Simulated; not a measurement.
## Molecular dynamics of KRb$_{2}$RhF$_{6}$

The input (input.yaml):

```yaml
crystal:
  lattice:
    - [9.234404, 4.617202, 4.617202]
    - [4.617202, 9.234404, 4.617202]
    - [4.617202, 4.617202, 9.234404]
  atoms:
    - { symbol: K, position: [0.25, 0.25, 0.25] }
    - { symbol: Rb, position: [0.375, 0.375, 0.375] }
    - { symbol: Rb, position: [0.125, 0.125, 0.125] }
    - { symbol: Rh, position: [0.0, 0.0, 0.0] }
    - { symbol: F, position: [0.832733, 0.389089, 0.389089] }
    - { symbol: F, position: [0.389089, 0.389089, 0.832733] }
    - { symbol: F, position: [0.667267, 0.110911, 0.110911] }
    - { symbol: F, position: [0.389089, 0.832733, 0.389089] }
    - { symbol: F, position: [0.110911, 0.667267, 0.110911] }
    - { symbol: F, position: [0.110911, 0.110911, 0.667267] }
    - { symbol: K, position: [0.75, 0.75, 0.75] }
    - { symbol: Rb, position: [0.875, 0.875, 0.875] }
    - { symbol: Rb, position: [0.625, 0.625, 0.625] }
    - { symbol: Rh, position: [0.5, 0.5, 0.5] }
    - { symbol: F, position: [0.332733, 0.889089, 0.889089] }
    - { symbol: F, position: [0.889089, 0.889089, 0.332733] }
    - { symbol: F, position: [0.167267, 0.610911, 0.610911] }
    - { symbol: F, position: [0.889089, 0.332733, 0.889089] }
    - { symbol: F, position: [0.610911, 0.167267, 0.610911] }
    - { symbol: F, position: [0.610911, 0.610911, 0.167267] }
basis:
  ecutwfc: 420.0
kpoints:
  mp_grid: { grid: [3, 3, 3] }
hamiltonian:
  xc: pbe
scf:
  occupations: { method: fermi_dirac, width: 0.17 }
  lower_state_search: "off"
md:
  timestep: 2
  n_steps: 330
  ensemble: nvt_langevin
  temperature: 300.0
  initial_velocities: maxwell_boltzmann
  seed: 668782
  friction: 0.02
  temperature_schedule: [{ n_steps: 330, end_temperature: 2000.0 }]
```

Launched with:

```bash
$ dft run input.yaml --threads 4 --pin off --max-ram 10240MiB --backend cpu --events-out ev --progress --plain --runs-dir out
```

It starts from an unrelaxed structure (largest force component 0.52 eV/Å).

Output, in part (step lines):

```
md step     0: t =     0.00 fs  T =   285.0 K (target 300.0 K)  F+E_penalty+E_count = -38665.07955710 eV  E_kin = 0.736782 eV  (9 SCF iters)
md step     1: t =     2.00 fs  T =   258.0 K (target 302.6 K)  F+E_penalty+E_count = -38665.07051626 eV  E_kin = 0.666926 eV  (9 SCF iters)
md step     2: t =     4.00 fs  T =   243.5 K (target 307.7 K)  F+E_penalty+E_count = -38665.05917603 eV  E_kin = 0.629427 eV  (9 SCF iters)
md step     3: t =     6.00 fs  T =   235.2 K (target 312.9 K)  F+E_penalty+E_count = -38665.04455593 eV  E_kin = 0.607971 eV  (9 SCF iters)
md step     4: t =     8.00 fs  T =   237.1 K (target 318.0 K)  F+E_penalty+E_count = -38665.03199372 eV  E_kin = 0.612932 eV  (9 SCF iters)
md step     5: t =    10.00 fs  T =   236.9 K (target 323.2 K)  F+E_penalty+E_count = -38665.02374696 eV  E_kin = 0.612359 eV  (7 SCF iters)
md step     6: t =    12.00 fs  T =   265.3 K (target 328.3 K)  F+E_penalty+E_count = -38665.01542715 eV  E_kin = 0.685791 eV  (7 SCF iters)
md step     7: t =    14.00 fs  T =   258.3 K (target 333.5 K)  F+E_penalty+E_count = -38665.00546973 eV  E_kin = 0.667755 eV  (7 SCF iters)
[... lines left out ...]
md step   330: t =   660.00 fs  T =  1539.9 K (target 1997.4 K)  F+E_penalty+E_count = -38661.46200834 eV  E_kin = 3.981075 eV  (9 SCF iters)
```

The steps, from the saved trajectory:

```csv
time (fs),T (K),potential energy less start (eV)
0,285,0.000
22,215,0.146
44,258,0.296
66,304,0.526
88,457,0.822
110,430,1.220
132,435,1.219
154,590,0.920
176,551,1.077
198,548,1.496
220,750,1.002
242,843,1.411
264,951,1.720
286,1155,1.735
308,1202,2.196
330,1144,2.237
352,1158,2.119
374,1319,1.606
396,1188,1.670
418,1262,2.145
440,1229,2.428
462,1176,2.214
484,1046,2.504
506,1510,2.790
528,894,2.811
550,1158,3.337
572,1165,2.767
594,1240,3.791
616,1644,3.000
638,1443,3.177
660,1540,3.618
```

The run went to its last step. The schedule's set-point averaged 1575 K over the second half and the system 1309 K, so it lags behind the ramp. A run of 0.66 ps of so small a system gives no equilibrium averages.

Mean squared displacements from the first frame to the last, about the centre of mass: K 0.14 Å², Rb 0.29 Å², Rh 0.08 Å², F 0.23 Å².

Last frame:

```xyz
20
Lattice="9.2344 4.6172 4.6172 4.6172 9.2344 4.6172 4.6172 4.6172 9.2344" Properties=species:S:1:pos:R:3
K 4.245 4.768 5.266
Rb 6.957 7.674 7.358
Rb 2.343 2.303 2.914
Rh -0.192 0.495 0.219
F 11.144 8.892 10.201
F 8.683 9.459 11.665
F 6.829 4.454 4.990
F 9.443 11.448 9.914
F 4.454 7.810 4.722
F 4.803 5.130 7.326
K 13.474 14.209 14.089
Rb 16.272 15.698 17.023
Rb 11.550 11.604 11.695
Rh 9.230 9.414 9.766
F 11.018 13.992 14.273
F 13.137 13.773 11.541
F 7.185 9.530 9.680
F 13.597 11.725 14.538
F 9.291 7.438 9.530
F 9.448 9.899 7.774
```

The run took 47 min on 4 threads of AMD EPYC 9R14 (Zen 4), on a shared host, peak memory 1.8 GiB.
